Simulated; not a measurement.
# HfO2: Mo on a Hf site, part 2 of 4

Aim: put Mo on a Hf site into a supercell of HfO2, relax it, and see where its spin, its levels and any extra charge sit.

DFT PBE, scalar-relativistic, plane waves, PAW.

### Step 4. The neutral defect

File input.yaml:

```yaml
crystal:
  lattice:
    - [4.259337, -5.1857, 5.213867]
    - [-4.259337, -5.1857, -5.213867]
    - [5.976663, 5.1857, -5.213867]
  atoms:
    - { symbol: Mo, position: [0.1181681156, 0.8779049574, 0.0392256863], spin: 1.03 }
    - { symbol: Hf, position: [0.1171015558, 0.3743401747, 0.5339264948] }
    - { symbol: Hf, position: [0.6170596039, 0.375321182, 0.0340264871] }
    - { symbol: Hf, position: [0.6169307141, 0.8748749316, 0.5341049842] }
    - { symbol: Hf, position: [0.5934896398, 0.5843433017, 0.7173873159] }
    - { symbol: Hf, position: [0.5871273971, 0.0811076112, 0.21363811] }
    - { symbol: Hf, position: [0.0915218157, 0.0826780683, 0.7179000284] }
    - { symbol: Hf, position: [0.0899983754, 0.5842052222, 0.2157124402] }
    - { symbol: Hf, position: [0.3827716046, 0.1255722567, 0.4654637844] }
    - { symbol: Hf, position: [0.3817174809, 0.6263682828, 0.9651905231] }
    - { symbol: Hf, position: [0.8825085337, 0.6247256824, 0.4659818716] }
    - { symbol: Hf, position: [0.8825531977, 0.1237495968, 0.9651269829] }
    - { symbol: Hf, position: [0.9104807163, 0.4204500737, 0.7857735499] }
    - { symbol: Hf, position: [0.9092224012, 0.9168145749, 0.2849430995] }
    - { symbol: Hf, position: [0.4085248333, 0.9162354152, 0.783815637] }
    - { symbol: Hf, position: [0.4085498682, 0.4166567452, 0.2834909038] }
    - { symbol: O, position: [0.3410778855, 0.8800681497, 0.9811885538], spin: 0.2 }
    - { symbol: O, position: [0.3448937976, 0.3802154111, 0.4830473359] }
    - { symbol: O, position: [0.8446652963, 0.3815488838, 0.9838433594] }
    - { symbol: O, position: [0.844451565, 0.881858773, 0.4837969462] }
    - { symbol: O, position: [0.1492825038, 0.8631479712, 0.2685808673], spin: 0.2 }
    - { symbol: O, position: [0.1472263555, 0.362364006, 0.768558726] }
    - { symbol: O, position: [0.6456721991, 0.3600030599, 0.2657333936] }
    - { symbol: O, position: [0.6475653357, 0.8610209204, 0.7664914989] }
    - { symbol: O, position: [0.1556116579, 0.1197290951, 0.5181512417] }
    - { symbol: O, position: [0.1562509073, 0.6275512984, 0.0199179453] }
    - { symbol: O, position: [0.6551791589, 0.6190101477, 0.5157879906] }
    - { symbol: O, position: [0.6561048195, 0.1183758379, 0.0162063999] }
    - { symbol: O, position: [0.3494635266, 0.1363401418, 0.2304017146] }
    - { symbol: O, position: [0.3525563495, 0.6387573492, 0.7326871916] }
    - { symbol: O, position: [0.852316122, 0.6393106408, 0.2338224589] }
    - { symbol: O, position: [0.8555227527, 0.1387019185, 0.7369371745] }
    - { symbol: O, position: [0.8698630112, 0.6630245845, 0.8656908271], spin: 0.2 }
    - { symbol: O, position: [0.8677343383, 0.1605123938, 0.3602337816] }
    - { symbol: O, position: [0.3679770293, 0.1615487831, 0.8653694938] }
    - { symbol: O, position: [0.3670226658, 0.6613428456, 0.3646792656] }
    - { symbol: O, position: [0.5458782077, 0.5029471483, 0.8852651036] }
    - { symbol: O, position: [0.5493346475, 0.0055919976, 0.3874694766] }
    - { symbol: O, position: [0.0505294229, -0.0010423061, 0.888974379], spin: 0.2 }
    - { symbol: O, position: [0.0465366586, 0.5026434205, 0.3849606467] }
    - { symbol: O, position: [0.6340763048, 0.3398756123, 0.6365207069] }
    - { symbol: O, position: [0.6320091997, 0.8389358893, 0.1341244805] }
    - { symbol: O, position: [0.1322758369, 0.8390742964, 0.6338634661] }
    - { symbol: O, position: [0.1316867293, 0.338512434, 0.134215138] }
    - { symbol: O, position: [0.9526141328, 0.4955186637, 0.6130274354] }
    - { symbol: O, position: [0.9549317664, 0.9900645826, 0.1108157082], spin: 0.2 }
    - { symbol: O, position: [0.4540293925, 0.9981980506, 0.6151741376] }
    - { symbol: O, position: [0.4528160741, 0.4984215246, 0.1146664845] }
magnetization:
  spin_polarized: true
basis:
  ecutwfc: 420
  fft_grid_basis: typed
kpoints:
  mp_grid: { grid: [2, 2, 2] }
hamiltonian:
  xc: pbe
  pseudopotentials: { kind: paw }
scf:
  occupations: { method: gaussian, width: 0.05 }
output:
  forces: true
  stress: false
  eigenvalues: true
  bader: true
  write_density: true
  volumetric_format: npy
  populations: true
```

The run is started by

```
dft run input.yaml --threads 4 --pin off --max-ram 10240MiB --backend cpu --events-out ev --progress --plain --runs-dir out
```

The program printed:

```text
Warning: RAYON_NUM_THREADS=4 ignored (pool sized by the plan → 4); use --threads N
Engine: dft, x86_64-unknown-linux-gnu
Pseudopotentials: kind: paw
Pseudopotential: Mo, paw, valence charge 14, recommended cutoff 420 eV (normal), Mo.paw
Pseudopotential: Hf, paw, valence charge 26, recommended cutoff 420 eV (normal), Hf.paw
Pseudopotential: O, paw, valence charge 6, recommended cutoff 420 eV (normal), O.paw
Functional definition: PBE
  parameter kappa = 0.804
  parameter beta = 0.06672455060314922
  exchange = pbe_x(kappa = kappa, mu = beta*pi^2/3)
  correlation = pbe_c(beta = beta)
Crystal: 48 atoms, lattice volume = 553.513 Å³
Basis set: ecut = 420 eV, 10821 PW (Γ), exchange–correlation on 120×120×128 points (8 copies of the dense FFT grid, shifted against one another)
Bands: 359, of which v1, the nominal top of the filled ones, is band 298 counted from 1 (297 counted from 0)
Symmetry: 1 space group operations
Space group: P1 (ITA 1), of the structure as read, at distance tolerance 8.2e-5 Å
Magnetic group: BNS 1.1 (UNI 1), of the structure as read, at distance tolerance 8.2e-5 Å
k-points: 8
Non-local potential: Mo, projectors of the file, l = 0: 3, l = 1: 2, l = 2: 2, l = 3: 1
Non-local potential: Hf, projectors of the file, l = 0: 3, l = 1: 2, l = 2: 2, l = 3: 3
Non-local potential: O, projectors of the file, l = 0: 2, l = 1: 2, l = 2: 1
PAW form: soft (Blöchl's): semilocal exchange-correlation on the pseudo side does not see the compensation charge
PAW one-centre angular grid: Mo, 590 points (default); XC on 64 Gauss nodes
PAW one-centre angular grid: Hf, 590 points (default); XC on 64 Gauss nodes
PAW one-centre angular grid: O, 110 points (default); XC on 64 Gauss nodes
Initial density: superposition of atomic densities (chi_scale 0.1, normalization cell, long waves kept (reshape's long-wave potential 0.37 eV rms))
Starting moments: Σ|m| = 2.03 μB on 6 of 48 sites
Initial wavefunctions: pseudopotential atomic-orbital guess
Functional: x = pbe(κ = 0.804, μ = 0.2195149727645171), c = pbe(β = 0.06672455060314922)
SCF iter   1: F=—  HF=-259026.774350 eV  |F-HF|=—  |Δ(HF+E_count)|=         —  Δρ=6.08e-2 (↑6.08e-2 ↓5.10e-2)  dr2=1.69e2  dr2_m=3.53e-1  M=0.046 μB ∫|m|=0.297 μB  β_m=0.30  ethr=3.10e-3  ⟨swp⟩=5.8  Hψ=17588  notcnv=0  defer=379
Mixer restart at iter 1: flushing history
preconditioner: auto → Kerker (q_TF=auto, 2.762 Å⁻¹)  [metal: Δε(μ)=0.018 eV  Ē_g=18.898 eV  σ=0.050 eV  W_gap=0.20  n_scr=202 (ndim 8)  ℏωp=37.5 eV  f_vac=0.007  D(μ)=12.84/eV (n_scr^D=80)]
spin=Collinear: Kerker preconditioning applied to the charge; magnetization (m = ρ↑ − ρ↓) channel mixes plain (no charge-response kernel on spin).
SCF iter   2: F=—  HF=-259020.372825 eV  |F-HF|=—  |Δ(HF+E_count)|=    6.40e0  Δρ=4.03e-2 (↑4.03e-2 ↓3.43e-2)  dr2=8.66e1  dr2_m=1.79e-1  M=0.090 μB ∫|m|=0.274 μB  β_m=0.56  ethr=3.10e-3  ⟨swp⟩=2.0  Hψ=10892  notcnv=0  defer=852
[... 5 lines left out ...]
spin=Collinear: Resta preconditioning applied to the charge; magnetization (m = ρ↑ − ρ↓) channel mixes plain (no charge-response kernel on spin).
[... 7 lines left out ...]
SCF iter  14: F=—  HF=-259015.646144 eV  |F-HF|=—  |Δ(HF+E_count)|=   2.07e-6  Δρ=4.89e-6 (↑4.57e-6 ↓4.89e-6)  dr2=5.66e-7  dr2_m=1.94e-9  M=2.000 μB ∫|m|=2.119 μB  β_m=0.83  ethr=4.71e-10  ⟨swp⟩=2.0  Hψ=10392  notcnv=0  defer=869
SCF iter  15: F=—  HF=-259015.646144 eV  |F-HF|=—  |Δ(HF+E_count)|=   3.20e-7  Δρ=2.72e-6 (↑2.72e-6 ↓2.57e-6)  dr2=1.35e-7  dr2_m=3.42e-10  M=2.000 μB ∫|m|=2.119 μB  β_m=0.74  ethr=9.49e-11  ⟨swp⟩=2.5  Hψ=10469  notcnv=0  defer=869
SCF iter  16: F=-259015.646144 eV  HF=-259015.646144 eV  |F-HF|=2.12e-8  |Δ(HF+E_count)|=   3.51e-8  Δρ=1.23e-6 (↑1.23e-6 ↓1.17e-6)  dr2=3.21e-8  dr2_m=9.28e-11  M=2.000 μB ∫|m|=2.119 μB  ethr=1.68e-11  ⟨swp⟩=10.2  Hψ=29683  notcnv=0
SCF 1 converged in 16 iterations: F = -259015.646144 eV  dr2 = 3.21e-8
SCF converged after 16 iterations
Magnetization: 2.0000 μB (299.0000 up, 297.0000 down)
Absolute magnetization: 2.1278 μB (∫|ρ↑−ρ↓|, with the PAW one-centre terms)
Spin contamination: 0.0076 ħ² per cell (⟨S²⟩ above its minimum at these occupations)
Per-site moments (μB) at R_I (Å): [(1.0349477575462427, 0.8302842455388633), (0.00011550074830725004, 0.8441169528210235), (0.00036874306748287214, 0.840609798701682), (0.00016513549202487815, 0.8422468127056038), (0.004478975163531579, 0.8428762187553673), (0.0015596155697409902, 0.841322218099694), (0.005118885525635372, 0.8452399291265349), (0.001675651662762351, 0.8427641420386855), (0.0028384064362899156, 0.846773909617802), (0.0019341239978125273, 0.8414310429720336), (0.00014036832198841483, 0.8422575665583765), (0.0013615488157734915, 0.8422634738152174), (0.003593206575172308, 0.8420892696231923), (0.00402009975224398, 0.8488966646056784), (0.0018063484748247246, 0.8439501174823287), (0.0013398433330570152, 0.8426207858261986), (0.021950902448781295, 0.8866594134310981), (0.0012640673165514409, 0.8858066066365369), (0.0004846051376960193, 0.8834996806329869), (0.0006590420853754638, 0.8831214527737585), (0.018745804654321536, 0.883566041898851), (0.00030658775938282164, 0.8899596770453659), (0.0008215940180540944, 0.8847843707665392), (0.001677633644503693, 0.8816934469908705), (0.0005572308588688992, 0.8875856343161733), (0.004069459006083498, 0.8898066065538707), (0.0016182810005475159, 0.8819913362925879), (-9.202570951548635e-5, 0.881886138623138), (0.014287698071693366, 0.8886216652242431), (0.0007157355044779833, 0.8819138258662289), (0.0011018632501228727, 0.8815553269825226), (0.0006259829922007743, 0.8826177715795586), (0.044779178845553554, 0.843465543940767), (0.00014950973635793573, 0.8441169528210235), (0.0025874947586080554, 0.840609798701682), (0.0010849066510043358, 0.8422468127056038), (0.002185201780611954, 0.8428762187553673), (0.0021480560586498464, 0.841322218099694), (0.026054976323292425, 0.8302842455388633), (-3.621268063281393e-6, 0.8427641420386855), (0.0011068424320673823, 0.8452630473081985), (0.0022641397908900905, 0.8414310429720336), (-0.00024084422274340801, 0.8422575665583765), (0.0016338670828481866, 0.8422634738152174), (0.0014980393455633104, 0.8420892696231923), (0.010482816734984262, 0.8486729042828766), (0.0012950379553567407, 0.8439501174823287), (-1.3196990420029388e-5, 0.8426207858261986)]
Free energy (F): -259015.646144 eV
Harris-Foulkes:  -259015.646144 eV  (|F-HF|=2.12e-8)
Internal energy: -259015.646144 eV  (E = F + TS)
E sigma→0 (E₀):  -259015.646144 eV
Fermi energy:    16.712215 eV
--- Per-component energies (eV) ---
  E_band       = -153.523434
  E_kinetic    = 12376.796457
  E_local      = -94797.853704  (includes V_loc(G=0)·N_el)
  E_nonlocal   = -16964.311336
  E_hartree    = 43194.431431
  E_xc         = -7048.312695
  E_vxc        = -7239.790984  (∫ρ·V_xc dr)
  E_paw        = -112171.362837  (= ΣΔE_a)
  E_vpaw       = 20082.688232  (= ΣTr[D̂ρ^β])
  E_aug_tail   = 0.079449  (compensation charges beyond the density's cutoff)
  E_ewald      = -83605.112910
  E_smearing   = -0.000000  (= −TS)
  E_closure    = -0.000000  (closes the sum)
  Σ components = -259015.646144   (vs F -259015.646144, Δ=0.00e0)
--- Forces (eV/Å), atoms counted from 1 ---
  atom   1  Mo     0.00036437     0.03599252     0.00427362
  atom   2  Hf     0.00192786    -0.00583728    -0.00780782
  atom   3  Hf    -0.00503959    -0.01021308    -0.00693685
  atom   4  Hf    -0.00056988    -0.00437744    -0.00517860
  atom   5  Hf     0.00996705    -0.01490925    -0.00592979
  atom   6  Hf    -0.00150143    -0.00866768    -0.00712998
  atom   7  Hf    -0.01154019    -0.01110751     0.00528130
  atom   8  Hf    -0.00645223    -0.00786724    -0.00726401
  atom   9  Hf     0.00833548     0.01423658    -0.00315590
  atom  10  Hf     0.00006136     0.00917611     0.00871272
  atom  11  Hf    -0.00351283     0.01123363    -0.00555274
  atom  12  Hf    -0.00419202     0.01208709    -0.00152861
  atom  13  Hf    -0.00789718     0.00852438    -0.00702865
  atom  14  Hf     0.00481573     0.02197667     0.00545398
  atom  15  Hf    -0.00062936     0.00397089    -0.00559354
  atom  16  Hf     0.00549565     0.01209443    -0.00032791
  atom  17  O      0.00375514    -0.00122323    -0.00797018
  atom  18  O     -0.00255863     0.00155011    -0.01760587
  atom  19  O      0.00185316     0.00134790    -0.00497362
  atom  20  O     -0.00288770    -0.00011567     0.00026360
  atom  21  O      0.01390522     0.00152120     0.00757544
  atom  22  O      0.00136431    -0.00684569     0.01309200
  atom  23  O      0.00497277    -0.00358795     0.00805424
  atom  24  O      0.00250327    -0.00800806     0.01234604
  atom  25  O      0.00576941     0.00893188     0.01461282
  atom  26  O     -0.00566528    -0.00592667     0.00568853
  atom  27  O     -0.00207988     0.00702063     0.01042072
  atom  28  O     -0.00290262    -0.00042634     0.01646270
  atom  29  O      0.00013666    -0.00785086    -0.01703286
  atom  30  O      0.00331118     0.00096272    -0.01830510
  atom  31  O     -0.00287140    -0.00521713    -0.00486042
  atom  32  O      0.00207576    -0.00761883    -0.00361626
  atom  33  O     -0.00181452    -0.00192056     0.00172022
  atom  34  O      0.00220082     0.00410739    -0.00604726
  atom  35  O     -0.00259358     0.01601708    -0.00508708
  atom  36  O      0.00096471     0.00378436     0.00060215
  atom  37  O      0.00413412     0.01041443     0.00278046
  atom  38  O     -0.00183960    -0.00276127     0.00326537
  atom  39  O     -0.01530586    -0.01629023     0.00624220
  atom  40  O     -0.00365276     0.00431696     0.00354327
  atom  41  O      0.00031832    -0.00461374     0.01099062
  atom  42  O      0.00537833    -0.00988699     0.00629466
  atom  43  O      0.00366187    -0.00603552    -0.00369403
  atom  44  O     -0.00496411    -0.00615155     0.00707845
  atom  45  O      0.00003329    -0.00330330     0.00307560
  atom  46  O     -0.00246951    -0.00982032     0.00169694
  atom  47  O      0.00296230    -0.00781555    -0.00308932
  atom  48  O      0.00262401    -0.01085873    -0.00379561
  max |Σ_I F_I| component: 4.80e-5 eV/Å
--- Band table (eV; the first three rows and the last of 16) ---
[... 4 lines left out ...]
--- Löwdin populations: 48 sites ---
  site symbol       q [e]    m [muB]
     0     Mo     12.5948     1.6789
     1     Hf     24.5773     0.0006
     2     Hf     24.5773     0.0012
     3     Hf     24.5797     0.0013
     4     Hf     24.5872     0.0189
     5     Hf     24.5797     0.0055
     6     Hf     24.5810     0.0156
     7     Hf     24.5774     0.0046
     8     Hf     24.5799     0.0094
     9     Hf     24.5794     0.0041
    10     Hf     24.5757     0.0007
    11     Hf     24.5764     0.0071
    12     Hf     24.5781     0.0098
    13     Hf     24.5778     0.0143
    14     Hf     24.5800     0.0050
    15     Hf     24.5808     0.0051
    16      O      6.6789     0.0215
    17      O      6.6877     0.0016
    18      O      6.6851     0.0006
    19      O      6.6853     0.0008
    20      O      6.6742     0.0193
    21      O      6.6877     0.0004
    22      O      6.6848     0.0008
    23      O      6.6821     0.0013
    24      O      6.6842     0.0006
    25      O      6.6693     0.0011
    26      O      6.6842     0.0015
    27      O      6.6858     0.0000
    28      O      6.6830     0.0155
    29      O      6.6835     0.0007
    30      O      6.6828     0.0012
    31      O      6.6844     0.0006
    32      O      6.6385     0.0513
    33      O      6.6472     0.0003
    34      O      6.6391     0.0027
    35      O      6.6432     0.0012
    36      O      6.6435     0.0020
    37      O      6.6410     0.0025
    38      O      6.6367     0.0347
    39      O      6.6437    -0.0001
    40      O      6.6429     0.0013
    41      O      6.6425     0.0025
    42      O      6.6387    -0.0003
    43      O      6.6466     0.0018
    44      O      6.6385     0.0018
    45      O      6.6327     0.0154
    46      O      6.6447     0.0016
    47      O      6.6461    -0.0000
  spilling = 0.002565 (of n_electrons = 596.000000)
--- Bader charges: 48 sites ---
  site symbol  charge [e]  shift [e]    m [muB]
     0     Mo      2.2088     0.0009     1.6015
     1     Hf      2.6394     0.0053     0.0003
     2     Hf      2.6395     0.0054     0.0008
     3     Hf      2.6383     0.0054     0.0005
     4     Hf      2.6342     0.0053     0.0108
     5     Hf      2.6397     0.0054     0.0038
     6     Hf      2.6347     0.0053     0.0115
     7     Hf      2.6404     0.0054     0.0041
     8     Hf      2.6398     0.0053     0.0064
     9     Hf      2.6376     0.0054     0.0041
    10     Hf      2.6397     0.0054     0.0004
    11     Hf      2.6417     0.0053     0.0031
    12     Hf      2.6375     0.0054     0.0080
    13     Hf      2.6403     0.0054     0.0090
    14     Hf      2.6379     0.0054     0.0040
    15     Hf      2.6386     0.0053     0.0031
    16      O     -1.2878     0.0014     0.0434
    17      O     -1.3462     0.0020     0.0019
    18      O     -1.3439     0.0021     0.0010
    19      O     -1.3447     0.0021     0.0015
    20      O     -1.2854     0.0015     0.0390
    21      O     -1.3458     0.0020     0.0006
    22      O     -1.3444     0.0021     0.0013
    23      O     -1.3440     0.0021     0.0028
    24      O     -1.3432     0.0020     0.0015
    25      O     -1.2851     0.0016     0.0194
    26      O     -1.3451     0.0021     0.0027
    27      O     -1.3439     0.0021     0.0001
    28      O     -1.2995     0.0016     0.0330
    29      O     -1.3435     0.0021     0.0012
    30      O     -1.3444     0.0021     0.0016
    31      O     -1.3439     0.0021     0.0014
    32      O     -1.2275     0.0024     0.0751
    33      O     -1.2957     0.0032     0.0004
    34      O     -1.2928     0.0034     0.0033
    35      O     -1.2944     0.0033     0.0014
    36      O     -1.2952     0.0033     0.0033
    37      O     -1.2929     0.0034     0.0039
    38      O     -1.2188     0.0023     0.0491
    39      O     -1.2942     0.0033     0.0001
    40      O     -1.2943     0.0033     0.0020
    41      O     -1.2951     0.0034     0.0034
    42      O     -1.2905     0.0034     0.0005
    43      O     -1.2968     0.0033     0.0022
    44      O     -1.2912     0.0034     0.0026
    45      O     -1.2268     0.0026     0.0267
    46      O     -1.2949     0.0033     0.0018
    47      O     -1.2960     0.0032     0.0003
  estimated error of the sums over rays = 3.9e-4 e
```

It took 3 min on 4 threads of AMD EPYC 9R14 (Zen 4), shared host; peak memory 5.1 GiB.

Spin density, up less down.

Spin density, up less down in a lattice plane of the grid's cell (edges 8.50 and 9.48 Å, at 0.875 of the third edge), which holds Mo and Hf and O.

Values in e/Å³, 12 rows by 10 columns:
```
 0.07  0.05  0.01  0.03  0.00  0.00  0.00  0.00  0.00  0.00
 0.00  0.00  0.00  0.00  0.00  0.00  0.00  0.00  0.00  0.00
 0.00  0.00  0.00  0.00  0.00  0.00  0.00  0.00  0.00  0.00
 0.00  0.00  0.00  0.00  0.00  0.00  0.00  0.00  0.00  0.00
 0.00  0.00  0.00  0.00  0.00  0.00  0.00  0.00  0.00  0.00
 0.00  0.00  0.00  0.00  0.00  0.00  0.00  0.00  0.00  0.00
 0.00  0.00  0.00  0.00  0.00  0.00  0.00  0.00  0.00  0.00
 0.00  0.00  0.01  0.00  0.00  0.00  0.00  0.00  0.00  0.00
 0.00  0.03  0.00  0.00  0.00  0.00  0.00  0.00  0.00  0.00
 0.00  0.01  0.07  0.04  0.00  0.00  0.00  0.00  0.00  0.00
 0.02  0.33  0.78  0.03  0.00  0.00  0.00  0.00  0.00  0.00
 0.31  0.37  0.03 -0.03  0.00  0.00  0.00  0.00  0.00  0.00
```
Columns run along the first of these edges and rows up along the second, over one cell in 10 and 12 even steps from the bottom left corner. Atoms in the plane (fractional): Mo at (0.12, 0.04), Hf at (0.62, 0.53), O at (0.34, 0.98), O at (0.84, 0.48), O at (0.15, 0.27), O at (0.65, 0.77).

**How large is the moment, and where does it sit?**

- The supercell carries 2.0 μB.
- The unpaired spin is localised: about 95 % lies on the atoms within 3.2 Å of the site, which are 15 % of all atoms; mostly on the Mo atom at the site (70 %) and one O atom 2.0 Å from the site (under 10 %).

Density of the defect cell less that of the perfect one in a lattice plane of the grid's cell (edges 8.50 and 9.48 Å, at 0.875 of the third edge), which holds Mo and Hf and O.

Values in e/Å³, 12 rows by 10 columns:
```
  0.06  -0.18   0.02   0.31  -0.02   0.00   0.00   0.00   0.00   0.01
  0.08   0.01   0.00   0.00  -0.10   0.02   0.00   0.08   0.00   0.00
  0.01  -0.02  -0.03  -0.11   0.03   0.01  -0.11   0.03   0.00   0.00
 -0.01  -0.42   0.30   0.00   0.00  -0.01  -0.01   0.01   0.00   0.00
 -0.01   0.05   0.07   0.00  -0.08  -0.02   0.47  -0.01   0.00  -0.02
  0.00   0.00   0.00  -0.01  -0.03   0.02  -0.43  -0.09   0.04  -0.15
  0.00   0.00   0.00   0.00   0.00   0.01  -0.02   0.00   0.08   0.00
  0.04   0.01   0.20   0.01   0.00   0.02   0.00   0.00   0.00   0.02
  0.01  -0.15   0.02   0.00   0.00   0.00  -0.02  -0.03  -0.17  -0.38
  0.00  -0.01   0.04   0.03   0.00  -0.01  -0.40   0.27  -0.03  -0.03
  0.04  -5.61  -1.34   0.01  -0.05  -0.01   0.04   0.06   0.00   0.01
 -0.06 -17.98  -0.68   0.03  -0.44   0.00   0.00   0.00   0.00   0.02
```
Columns run along the first of these edges and rows up along the second, over one cell in 10 and 12 even steps from the bottom left corner. Atoms in the plane (fractional): Mo at (0.12, 0.04), Hf at (0.62, 0.53), O at (0.34, 0.98), O at (0.84, 0.48), O at (0.15, 0.27), O at (0.65, 0.77).

(Continued in part 3 of 4.)
